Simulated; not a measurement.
# MnGe (P2_13): which magnetic order lies lowest, part 3 of 4

Aim: at the geometry relaxed with parallel moments, start MnGe (P2_13) in several magnetic orders and compare their energies.

DFT PBE, scalar-relativistic, plane waves, PAW. Earlier steps stand in the parts before.

**4. Ferromagnetic, larger cell**

Contents of input.yaml:

```yaml
crystal:
  lattice:
    - [0.0, 4.7579524218, 4.7579524218]
    - [4.7579524218, 0.0, 4.7579524218]
    - [4.7579524218, 4.7579524218, 0.0]
  atoms:
    - { symbol: Mn, position: [-0.0682378244, 0.4317621756, 0.2047134731], spin: 3.5 }
    - { symbol: Mn, position: [0.4317621756, 0.2047134731, -0.0682378244], spin: 3.5 }
    - { symbol: Mn, position: [0.2047134731, -0.0682378244, 0.4317621756], spin: 3.5 }
    - { symbol: Mn, position: [0.4317621756, 0.4317621756, 0.4317621756], spin: 3.5 }
    - { symbol: Ge, position: [0.5785582752, 0.0785582752, 0.2643251745] }
    - { symbol: Ge, position: [0.0785582752, 0.2643251745, 0.5785582752] }
    - { symbol: Ge, position: [0.2643251745, 0.5785582752, 0.0785582752] }
    - { symbol: Ge, position: [0.0785582752, 0.0785582752, 0.0785582752] }
    - { symbol: Mn, position: [0.4317621756, 0.9317621756, 0.7047134731], spin: 3.5 }
    - { symbol: Mn, position: [0.9317621756, 0.7047134731, 0.4317621756], spin: 3.5 }
    - { symbol: Mn, position: [0.7047134731, 0.4317621756, 0.9317621756], spin: 3.5 }
    - { symbol: Mn, position: [0.9317621756, 0.9317621756, 0.9317621756], spin: 3.5 }
    - { symbol: Ge, position: [1.0785582752, 0.5785582752, 0.7643251745] }
    - { symbol: Ge, position: [0.5785582752, 0.7643251745, 1.0785582752] }
    - { symbol: Ge, position: [0.7643251745, 1.0785582752, 0.5785582752] }
    - { symbol: Ge, position: [0.5785582752, 0.5785582752, 0.5785582752] }
basis:
  ecutwfc: 420
  ecutrho_ratio: 4
kpoints:
  mp_grid: { grid: [6, 6, 6] }
hamiltonian:
  xc: pbe
scf:
  occupations: { method: gaussian, width: 0.05 }
  lower_state_search: "off"
output:
  forces: true
  stress: true
  eigenvalues: true
  populations: true
magnetization:
  spin_polarized: true
```

Command:

```console
> dft run input.yaml --threads 2 --pin off --max-ram 5120MiB --backend cpu --events-out ev --progress --plain --runs-dir out
```

The log of the run:

```text
Warning: RAYON_NUM_THREADS=2 ignored (pool sized by the plan → 2); use --threads N
Engine: dft, aarch64-unknown-linux-gnu
Pseudopotentials: kind: paw
Pseudopotential: Mn, paw, valence charge 15, recommended cutoff 420 eV (normal), Mn.paw
Pseudopotential: Ge, paw, valence charge 14, recommended cutoff 420 eV (normal), Ge.paw
Functional definition: PBE
  parameter kappa = 0.804
  parameter beta = 0.06672455060314922
  exchange = pbe_x(kappa = kappa, mu = beta*pi^2/3)
  correlation = pbe_c(beta = beta)
Crystal: 16 atoms, lattice volume = 215.422 Å³
Basis set: ecut = 420 eV, 4279 PW (Γ), exchange–correlation on 90×90×90 points (8 copies of the dense FFT grid, shifted against one another)
Bands: 156, of which v1, the nominal top of the filled ones, is band 116 counted from 1 (115 counted from 0)
Symmetry: 24 space group operations
Space group: P213 (ITA 198), of the structure as read, at distance tolerance 6.0e-5 Å
Magnetic group: BNS 198.9 (UNI 1511), of the structure as read, at distance tolerance 6.0e-5 Å
k-points: 18 of 216 (time reversal used)
Non-local potential: Mn, projectors of the file, l = 0: 3, l = 1: 2, l = 2: 3, l = 3: 1
Non-local potential: Ge, projectors of the file, l = 0: 2, l = 1: 2, l = 2: 3, l = 3: 1
PAW form: soft (Blöchl's): semilocal exchange-correlation on the pseudo side does not see the compensation charge
PAW one-centre angular grid: Mn, 590 points (default); XC on 64 Gauss nodes
PAW one-centre angular grid: Ge, 590 points (default); XC on 64 Gauss nodes
Initial density: superposition of atomic densities (chi_scale 0.1, normalization cell)
Starting moments: Σ|m| = 28 μB on 8 of 16 sites
Initial wavefunctions: pseudopotential atomic-orbital guess
Functional: x = pbe(κ = 0.804, μ = 0.2195149727645171), c = pbe(β = 0.06672455060314922)
SCF iter   1: F=—  HF=-65552.508064 eV  |F-HF|=—  |Δ(HF+E_count)|=         —  Δρ=6.73e-2 (↑3.63e-2 ↓6.73e-2)  dr2=9.16e0  dr2_m=4.40e0  M=18.426 μB ∫|m|=22.045 μB  β_m=0.30  ethr=3.10e-3  ⟨swp⟩=4.5  Hψ=16989  notcnv=0  defer=150
preconditioner: auto → Kerker (q_TF=auto, 2.762 Å⁻¹)  [metal: Δε(μ)=0.025 eV  Ē_g=17.269 eV  σ=0.050 eV  W_gap=0.27  n_scr=64 (ndim 8)  ℏωp=32.8 eV  f_vac=0.000  D(μ)=6.78/eV (n_scr^D=58)]
spin=Collinear: Kerker preconditioning applied to the charge; magnetization (m = ρ↑ − ρ↓) channel mixes plain (no charge-response kernel on spin).
SCF iter   2: F=—  HF=-65551.616355 eV  |F-HF|=—  |Δ(HF+E_count)|=   8.92e-1  Δρ=5.10e-2 (↑5.02e-2 ↓5.10e-2)  dr2=2.62e0  dr2_m=4.64e0  M=18.329 μB ∫|m|=22.202 μB  β_m=0.30  ethr=3.10e-3  ⟨swp⟩=2.0  Hψ=7064  notcnv=0  defer=837
Mixer restart at iter 2: flushing history
spin-set hold released at iteration 2 (the charge has settled, or the pull on large starting moments outlasts its swing): the magnetisation degrees of freedom join the quasi-Newton model from the next iteration; the mixer history was flushed
SCF iter   3: F=—  HF=-65551.894279 eV  |F-HF|=—  |Δ(HF+E_count)|=   2.78e-1  Δρ=3.99e-2 (↑3.99e-2 ↓3.90e-2)  dr2=1.64e0  dr2_m=2.81e0  M=17.971 μB ∫|m|=21.779 μB  β_m=0.62  ethr=1.13e-3  ⟨swp⟩=2.0  Hψ=5298  notcnv=0  defer=837
SCF iter   4: F=—  HF=-65552.297807 eV  |F-HF|=—  |Δ(HF+E_count)|=   4.04e-1  Δρ=7.86e-3 (↑6.26e-3 ↓7.86e-3)  dr2=7.06e-2  dr2_m=8.82e-2  M=16.301 μB ∫|m|=19.831 μB  β_m=0.68  ethr=7.09e-4  ⟨swp⟩=2.7  Hψ=8320  notcnv=0  defer=837
SCF iter   5: F=—  HF=-65552.317075 eV  |F-HF|=—  |Δ(HF+E_count)|=   1.93e-2  Δρ=4.75e-3 (↑4.75e-3 ↓1.35e-3)  dr2=5.37e-2  dr2_m=9.58e-3  M=16.030 μB ∫|m|=19.328 μB  β_m=0.73  ethr=3.04e-5  ⟨swp⟩=2.0  Hψ=8752  notcnv=0  defer=846
SCF iter   6: F=—  HF=-65552.316985 eV  |F-HF|=—  |Δ(HF+E_count)|=   9.02e-5  Δρ=1.13e-3 (↑1.13e-3 ↓1.13e-3)  dr2=3.74e-3  dr2_m=9.82e-4  M=16.000 μB ∫|m|=19.196 μB  β_m=0.76  ethr=2.32e-5  ⟨swp⟩=2.0  Hψ=6543  notcnv=0  defer=846
SCF iter   7: F=—  HF=-65552.318628 eV  |F-HF|=—  |Δ(HF+E_count)|=   1.64e-3  Δρ=4.84e-4 (↑2.86e-4 ↓4.84e-4)  dr2=4.49e-4  dr2_m=1.41e-4  M=15.998 μB ∫|m|=19.140 μB  β_m=0.75  ethr=1.61e-6  ⟨swp⟩=2.0  Hψ=8936  notcnv=0  defer=845
SCF iter   8: F=—  HF=-65552.318709 eV  |F-HF|=—  |Δ(HF+E_count)|=   8.10e-5  Δρ=2.72e-4 (↑1.49e-4 ↓2.72e-4)  dr2=2.85e-4  dr2_m=1.43e-5  M=15.993 μB ∫|m|=19.114 μB  β_m=0.86  ethr=1.94e-7  ⟨swp⟩=2.0  Hψ=7757  notcnv=0  defer=845
SCF iter   9: F=—  HF=-65552.318686 eV  |F-HF|=—  |Δ(HF+E_count)|=   2.26e-5  Δρ=4.66e-5 (↑3.79e-5 ↓4.66e-5)  dr2=1.21e-5  dr2_m=1.75e-7  M=15.988 μB ∫|m|=19.098 μB  β_m=0.87  ethr=1.23e-7  ⟨swp⟩=2.8  Hψ=8016  notcnv=0  defer=845
SCF iter  10: F=—  HF=-65552.318516 eV  |F-HF|=—  |Δ(HF+E_count)|=   1.70e-4  Δρ=3.49e-5 (↑3.49e-5 ↓2.83e-5)  dr2=7.91e-6  dr2_m=4.28e-8  M=15.988 μB ∫|m|=19.099 μB  β_m=0.94  ethr=5.23e-9  ⟨swp⟩=2.3  Hψ=8623  notcnv=0  defer=845
SCF iter  11: F=-65552.318515 eV  HF=-65552.318515 eV  |F-HF|=2.77e-8  |Δ(HF+E_count)|=   9.27e-7  Δρ=3.39e-6 (↑3.39e-6 ↓2.08e-6)  dr2=2.79e-8  dr2_m=7.63e-9  M=15.988 μB ∫|m|=19.099 μB  ethr=4.31e-11  ⟨swp⟩=8.6  Hψ=28189  notcnv=0
SCF 1 converged in 11 iterations: F = -65552.318515 eV  dr2 = 2.79e-8
SCF converged after 11 iterations
Magnetization: 15.9882 μB (123.9941 up, 108.0059 down)
Absolute magnetization: 19.0883 μB (∫|ρ↑−ρ↓|, with the PAW one-centre terms)
Spin contamination: 0.5642 ħ² per cell (⟨S²⟩ above its minimum at these occupations)
Per-site moments (μB) at R_I (Å): [(2.100368318247037, 0.9980428486413958), (2.1003683182470363, 0.9980428486413958), (2.1003683182470354, 0.998042848641396), (2.1003683182470363, 0.9980428486413969), (-0.099026022681253, 0.998042848641396), (-0.09902602268125191, 0.998042848641396), (-0.09902602268125223, 0.998042848641396), (-0.09902602268125281, 0.9980428486413958), (2.1003683182470367, 0.998042848641396), (2.1003683182470376, 0.998042848641396), (2.100368318247035, 0.998042848641396), (2.1003683182470354, 0.9980428486413958), (-0.09902602268125282, 0.9980428486413958), (-0.0990260226812516, 0.9980428486413958), (-0.099026022681252, 0.998042848641396), (-0.0990260226812529, 0.9980428486413969)]
Free energy (F): -65552.318515 eV
Harris-Foulkes:  -65552.318515 eV  (|F-HF|=2.77e-8)
Internal energy: -65552.311638 eV  (E = F + TS)
E sigma→0 (E₀):  -65552.315076 eV
Entropy (-TS):   -0.006877 eV (-0.430 meV/atom)
Fermi energy:    16.136994 eV
--- Per-component energies (eV) ---
  E_band       = -2080.196074
  E_kinetic    = 3366.429101
  E_local      = -29594.156268  (includes V_loc(G=0)·N_el)
  E_nonlocal   = 5292.540737
  E_hartree    = 12737.251174
  E_xc         = -1527.405576
  E_vxc        = -1699.884113  (∫ρ·V_xc dr)
  E_paw        = -26574.738952  (= ΣΔE_a)
  E_vpaw       = -4919.631567  (= ΣTr[D̂ρ^β])
  E_aug_tail   = 0.002540  (compensation charges beyond the density's cutoff)
  E_ewald      = -29252.234393
  E_smearing   = -0.006877  (= −TS)
  E_closure    = 0.000000  (closes the sum)
  Σ components = -65552.318515   (vs F -65552.318515, Δ=0.00e0)
--- Forces (eV/Å), atoms counted from 1 ---
  atom   1  Mn     0.00037305     0.00037305    -0.00037305
  atom   2  Mn     0.00037305    -0.00037305     0.00037305
  atom   3  Mn    -0.00037305     0.00037305     0.00037305
  atom   4  Mn    -0.00037305    -0.00037305    -0.00037305
  atom   5  Ge     0.00654062     0.00654062    -0.00654062
  atom   6  Ge     0.00654062    -0.00654062     0.00654062
  atom   7  Ge    -0.00654062     0.00654062     0.00654062
  atom   8  Ge    -0.00654062    -0.00654062    -0.00654062
  atom   9  Mn     0.00037305     0.00037305    -0.00037305
  atom  10  Mn     0.00037305    -0.00037305     0.00037305
  atom  11  Mn    -0.00037305     0.00037305     0.00037305
  atom  12  Mn    -0.00037305    -0.00037305    -0.00037305
  atom  13  Ge     0.00654062     0.00654062    -0.00654062
  atom  14  Ge     0.00654062    -0.00654062     0.00654062
  atom  15  Ge    -0.00654062     0.00654062     0.00654062
  atom  16  Ge    -0.00654062    -0.00654062    -0.00654062
  max |Σ_I F_I| component: 8.24e-17 eV/Å
--- Stress (GPa, compression-positive) ---
       -0.056387      -0.000000      -0.000000
       -0.000000      -0.056387       0.000000
       -0.000000      -0.000000      -0.056387
  P = ⅓ Tr σ = -0.0564 GPa (-0.564 kbar)
--- Band table (eV; the first three rows and the last of 36) ---
  k-point 0 ↑: bands = ["-63.9097", "-63.9001", "-63.9001", "-63.9001", "-63.9001", "-63.8968", "-63.8968", "-63.8968", "-32.7284", "-32.7284", "-32.7284", "-32.7233", "-32.7233", "-32.7233", "-32.7233", "-32.6813", "-32.6792", "-32.6792", "-32.6792", "-32.6674", "-32.6674", "-32.6674", "-32.6674", "-32.6381", "-32.6381", "-32.6207", "-32.6207", "-32.6207", "-32.6204", "-32.6204", "-32.6204", "-32.6204", "-8.3424", "-8.3424", "-8.3424", "-8.3232", "-8.3232", "-8.3232", "-8.3232", "-8.3218", "-8.3218", "-8.3218", "-8.3218", "-8.3125", "-8.3125", "-8.3125", "-8.2953", "-8.2953", "-8.2953", "-8.2763", "-8.2763", "-8.2743", "-8.2678", "-8.2678", "-8.2678", "-8.2678", "-8.2600", "-8.2600", "-8.2600", "-8.2600", "-8.2535", "-8.2535", "-8.2535", "-8.2423", "-8.2423", "-8.2331", "-8.2331", "-8.2331", "-8.2331", "-8.2306", "-8.2306", "-8.2306", "3.2825", "6.7788", "6.7788", "6.7788", "6.7788", "7.8520", "7.8520", "7.8520", "10.1521", "10.1521", "10.1521", "10.1521", "11.4170", "11.4170", "11.4170", "12.6872", "12.6872", "12.6872", "13.0492", "13.4049", "13.4049", "13.4521", "13.4521", "13.4521", "13.4521", "13.4548", "13.4548", "13.4548", "13.4548", "13.6034", "13.6034", "13.6034", "14.2216", "14.2216", "14.2216", "14.8990", "14.8990", "14.8990", "14.8990", "15.0295", "15.0295", "15.0295", "15.0295", "15.3236", "15.3236", "15.3244", "15.3244", "15.3244", "15.9442", "15.9442", "15.9442", "15.9442", "15.9840", "15.9840", "15.9840", "17.8667", "17.8667", "17.8667", "19.0428", "19.0428", "19.6413", "19.6413", "19.6413", "20.2237", "20.2237", "20.2237", "20.2237", "20.9961", "21.4318", "21.4318", "21.4318", "21.4318", "22.5367", "22.5367", "22.5367", "24.0530", "24.2807", "24.2807", "24.2807", "24.2807", "24.7512", "24.7512", "24.7512", "25.7400"]
[... 3 lines left out ...]
--- Löwdin populations: 16 sites ---
  site symbol       q [e]    m [muB]
     0     Mn     14.5244     2.2557
     1     Mn     14.5244     2.2557
     2     Mn     14.5244     2.2557
     3     Mn     14.5244     2.2557
     4     Ge     14.3078    -0.2406
     5     Ge     14.3078    -0.2406
     6     Ge     14.3078    -0.2406
     7     Ge     14.3078    -0.2406
     8     Mn     14.5244     2.2557
     9     Mn     14.5244     2.2557
    10     Mn     14.5244     2.2557
    11     Mn     14.5244     2.2557
    12     Ge     14.3078    -0.2406
    13     Ge     14.3078    -0.2406
    14     Ge     14.3078    -0.2406
    15     Ge     14.3078    -0.2406
  spilling = 0.005786 (of n_electrons = 232.000000)
```

Wall time 3.2 min (2 threads of Arm Neoverse N1, shared host); peak memory 1.2 GiB.

Read off: volume 13.464 Å³/atom, pressure -0.06 GPa, a metal on this mesh, moments in the atoms' spheres Mn 2.10; Ge -0.10 μB.

**5. Antiferromagnetic, propagation vector (1/2, 1/2, 1/2)**

Edit input.yaml of step 4 so:

```diff
@@ -14,6 +14,6 @@
     - { symbol: Ge, position: [0.0785582752, 0.0785582752, 0.0785582752] }
-    - { symbol: Mn, position: [0.4317621756, 0.9317621756, 0.7047134731], spin: 3.5 }
-    - { symbol: Mn, position: [0.9317621756, 0.7047134731, 0.4317621756], spin: 3.5 }
-    - { symbol: Mn, position: [0.7047134731, 0.4317621756, 0.9317621756], spin: 3.5 }
-    - { symbol: Mn, position: [0.9317621756, 0.9317621756, 0.9317621756], spin: 3.5 }
+    - { symbol: Mn, position: [0.4317621756, 0.9317621756, 0.7047134731], spin: -3.5 }
+    - { symbol: Mn, position: [0.9317621756, 0.7047134731, 0.4317621756], spin: -3.5 }
+    - { symbol: Mn, position: [0.7047134731, 0.4317621756, 0.9317621756], spin: -3.5 }
+    - { symbol: Mn, position: [0.9317621756, 0.9317621756, 0.9317621756], spin: -3.5 }
     - { symbol: Ge, position: [1.0785582752, 0.5785582752, 0.7643251745] }
```

Command:

```console
> dft run input.yaml --threads 2 --pin off --max-ram 5120MiB --backend cpu --events-out ev --progress --plain --runs-dir out
```

The log of the run:

```text
Warning: RAYON_NUM_THREADS=2 ignored (pool sized by the plan → 2); use --threads N
[... 9 set-up lines as earlier in the session ...]
Crystal: 16 atoms, lattice volume = 215.422 Å³
Basis set: ecut = 420 eV, 4279 PW (Γ), exchange–correlation on 90×90×90 points (8 copies of the dense FFT grid, shifted against one another)
Bands: 156, of which v1, the nominal top of the filled ones, is band 116 counted from 1 (115 counted from 0)
[... 1 set-up line as earlier in the session ...]
Space group: R3 (ITA 146), of the structure as read, at distance tolerance 6.0e-5 Å
Magnetic group: BNS 146.12 (UNI 1242), of the structure as read, at distance tolerance 6.0e-5 Å
k-points: 40 of 216 (time reversal used)
[... 6 set-up lines as earlier in the session ...]
Starting moments: Σ|m| = 28 μB on 8 of 16 sites
Starting magnetic order: antiferromagnet; a translation exchanges its spin sublattices: spin-degenerate at every k-point
[... 2 set-up lines as earlier in the session ...]
the translation (0.5, 0.5, 0.5) carries every atom to within crystal.symmetry.tolerance of an atom of its element with the starting moment reversed, but both spin channels are solved: the dense FFT box has an odd point count along it
SCF iter   1: F=—  HF=-65551.693365 eV  |F-HF|=—  |Δ(HF+E_count)|=         —  Δρ=4.79e-2 (↑4.79e-2 ↓4.79e-2)  dr2=8.35e0  dr2_m=3.19e0  M=-0.000 μB ∫|m|=22.618 μB  β_m=0.30  ethr=3.10e-3  ⟨swp⟩=4.0  Hψ=38149  notcnv=0  defer=433
preconditioner: auto → Kerker (q_TF=auto, 2.762 Å⁻¹)  [metal: Δε(μ)=0.013 eV  Ē_g=17.241 eV  σ=0.050 eV  W_gap=0.15  n_scr=64 (ndim 8)  ℏωp=32.8 eV  f_vac=0.000  D(μ)=10.33/eV (n_scr^D=88)]
spin=Collinear: Kerker preconditioning applied to the charge; magnetization (m = ρ↑ − ρ↓) channel mixes plain (no charge-response kernel on spin).
SCF iter   2: F=—  HF=-65550.808388 eV  |F-HF|=—  |Δ(HF+E_count)|=   8.85e-1  Δρ=4.38e-2 (↑4.38e-2 ↓4.38e-2)  dr2=2.43e0  dr2_m=3.36e0  M=-0.000 μB ∫|m|=22.718 μB  β_m=0.30  ethr=3.10e-3  ⟨swp⟩=2.0  Hψ=14984  notcnv=0  defer=2536
Mixer restart at iter 2: flushing history
spin-set hold released at iteration 2 (the charge has settled, or the pull on large starting moments outlasts its swing): the magnetisation degrees of freedom join the quasi-Newton model from the next iteration; the mixer history was flushed
SCF iter   3: F=—  HF=-65550.922891 eV  |F-HF|=—  |Δ(HF+E_count)|=   1.15e-1  Δρ=3.63e-2 (↑3.63e-2 ↓3.63e-2)  dr2=1.64e0  dr2_m=2.33e0  M=0.000 μB ∫|m|=22.143 μB  β_m=0.65  ethr=1.05e-3  ⟨swp⟩=2.1  Hψ=10728  notcnv=0  defer=2536
SCF iter   4: F=—  HF=-65553.815386 eV  |F-HF|=—  |Δ(HF+E_count)|=    2.89e0  Δρ=8.15e-2 (↑8.14e-2 ↓8.15e-2)  dr2=6.31e1  dr2_m=1.79e0  M=-0.001 μB ∫|m|=18.334 μB  β_m=0.12  ethr=7.06e-4  ⟨swp⟩=3.9  Hψ=28393  notcnv=0  defer=2527  recentre
SCF iter   5: F=—  HF=-65551.089616 eV  |F-HF|=—  |Δ(HF+E_count)|=    2.73e0  Δρ=2.60e-2 (↑2.60e-2 ↓2.60e-2)  dr2=7.92e-1  dr2_m=1.20e0  M=0.000 μB ∫|m|=21.126 μB  β_m=0.35  ethr=7.06e-4  ⟨swp⟩=3.4  Hψ=27893  notcnv=0  defer=2530
SCF iter   6: F=—  HF=-65551.388153 eV  |F-HF|=—  |Δ(HF+E_count)|=   2.99e-1  Δρ=8.82e-3 (↑8.82e-3 ↓8.82e-3)  dr2=1.29e-1  dr2_m=1.20e-1  M=-0.000 μB ∫|m|=17.956 μB  β_m=0.67  ethr=3.42e-4  ⟨swp⟩=4.4  Hψ=19193  notcnv=0  defer=2522
SCF iter   7: F=—  HF=-65551.497029 eV  |F-HF|=—  |Δ(HF+E_count)|=   1.09e-1  Δρ=4.20e-3 (↑4.16e-3 ↓4.20e-3)  dr2=5.49e-2  dr2_m=1.99e-2  M=0.001 μB ∫|m|=16.084 μB  β_m=0.84  ethr=5.54e-5  ⟨swp⟩=2.2  Hψ=22454  notcnv=0  defer=2558
SCF iter   8: F=—  HF=-65551.521194 eV  |F-HF|=—  |Δ(HF+E_count)|=   2.42e-2  Δρ=5.23e-3 (↑5.23e-3 ↓4.93e-3)  dr2=1.59e-1  dr2_m=1.95e-2  M=-0.004 μB ∫|m|=15.386 μB  β_m=0.77  ethr=2.37e-5  ⟨swp⟩=2.5  Hψ=19252  notcnv=0  defer=2558
SCF iter   9: F=—  HF=-65551.527016 eV  |F-HF|=—  |Δ(HF+E_count)|=   5.82e-3  Δρ=3.95e-3 (↑3.37e-3 ↓3.95e-3)  dr2=1.08e-1  dr2_m=3.31e-3  M=0.019 μB ∫|m|=14.434 μB  β_m=0.77  ethr=2.37e-5  ⟨swp⟩=3.0  Hψ=19909  notcnv=0  defer=2556
[... 26 lines left out ...]
SCF iter  36: F=—  HF=-65551.589591 eV  |F-HF|=—  |Δ(HF+E_count)|=   4.08e-4  Δρ=1.21e-3 (↑5.99e-4 ↓1.21e-3)  dr2=3.85e-3  dr2_m=1.11e-3  M=0.007 μB ∫|m|=16.374 μB  β_m=0.66  ethr=1.01e-7  ⟨swp⟩=4.0  Hψ=30704  notcnv=0  defer=2527  recentre
SCF iter  37: F=—  HF=-65551.590695 eV  |F-HF|=—  |Δ(HF+E_count)|=   1.10e-3  Δρ=4.00e-4 (↑3.25e-4 ↓4.00e-4)  dr2=6.11e-4  dr2_m=1.65e-4  M=0.003 μB ∫|m|=16.201 μB  β_m=0.83  ethr=1.01e-7  ⟨swp⟩=2.9  Hψ=20410  notcnv=0  defer=2526
SCF iter  38: F=—  HF=-65551.590867 eV  |F-HF|=—  |Δ(HF+E_count)|=   1.72e-4  Δρ=1.36e-4 (↑9.26e-5 ↓1.36e-4)  dr2=5.66e-5  dr2_m=1.32e-5  M=0.002 μB ∫|m|=16.119 μB  β_m=0.86  ethr=1.01e-7  ⟨swp⟩=2.0  Hψ=19207  notcnv=0  defer=2526
SCF iter  39: F=—  HF=-65551.590655 eV  |F-HF|=—  |Δ(HF+E_count)|=   2.12e-4  Δρ=1.29e-4 (↑1.29e-4 ↓6.57e-5)  dr2=2.09e-5  dr2_m=1.60e-5  M=0.002 μB ∫|m|=16.062 μB  β_m=0.75  ethr=2.44e-8  ⟨swp⟩=2.0  Hψ=21224  notcnv=0  defer=2527
SCF iter  40: F=—  HF=-65551.590662 eV  |F-HF|=—  |Δ(HF+E_count)|=   7.55e-6  Δρ=1.27e-4 (↑9.18e-5 ↓1.27e-4)  dr2=4.74e-5  dr2_m=1.65e-5  M=0.001 μB ∫|m|=16.144 μB  β_m=0.75  ethr=9.03e-9  ⟨swp⟩=3.0  Hψ=22394  notcnv=0  defer=2527
SCF iter  41: F=—  HF=-65551.590679 eV  |F-HF|=—  |Δ(HF+E_count)|=   1.67e-5  Δρ=7.75e-5 (↑7.75e-5 ↓6.23e-5)  dr2=1.37e-5  dr2_m=7.34e-6  M=0.002 μB ∫|m|=16.131 μB  β_m=0.83  ethr=9.03e-9  ⟨swp⟩=2.0  Hψ=18304  notcnv=0  defer=2527
SCF iter  42: F=—  HF=-65551.590694 eV  |F-HF|=—  |Δ(HF+E_count)|=   1.47e-5  Δρ=3.70e-5 (↑3.70e-5 ↓1.70e-5)  dr2=6.59e-6  dr2_m=4.36e-7  M=0.001 μB ∫|m|=16.110 μB  β_m=0.70  ethr=5.90e-9  ⟨swp⟩=2.1  Hψ=19110  notcnv=0  defer=2527
SCF iter  43: F=—  HF=-65551.590694 eV  |F-HF|=—  |Δ(HF+E_count)|=   2.98e-7  Δρ=1.66e-5 (↑1.14e-5 ↓1.66e-5)  dr2=7.77e-7  dr2_m=2.55e-7  M=0.001 μB ∫|m|=16.102 μB  β_m=0.77  ethr=2.84e-9  ⟨swp⟩=2.0  Hψ=19080  notcnv=0  defer=2527
SCF iter  44: F=—  HF=-65551.590694 eV  |F-HF|=—  |Δ(HF+E_count)|=   2.24e-7  Δρ=1.70e-5 (↑1.43e-5 ↓1.70e-5)  dr2=2.18e-6  dr2_m=8.84e-8  M=0.001 μB ∫|m|=16.108 μB  β_m=0.63  ethr=3.35e-10  ⟨swp⟩=2.6  Hψ=19253  notcnv=0  defer=2527
SCF iter  45: F=—  HF=-65551.590694 eV  |F-HF|=—  |Δ(HF+E_count)|=   5.72e-8  Δρ=7.25e-6 (↑7.25e-6 ↓6.23e-6)  dr2=3.01e-7  dr2_m=3.21e-8  M=0.000 μB ∫|m|=16.107 μB  β_m=0.81  ethr=3.35e-10  ⟨swp⟩=2.0  Hψ=15244  notcnv=0  defer=2527
```

Wall time 19 min (2 threads of Arm Neoverse N1, shared host).

The run was stopped at its time limit, so none of its numbers is used.

In this order, neighbours among magnetic atoms: 3 of 6 parallel, 6 of 18 parallel (shell by shell, nearest first).

(Part 3 of 4 ends here.)
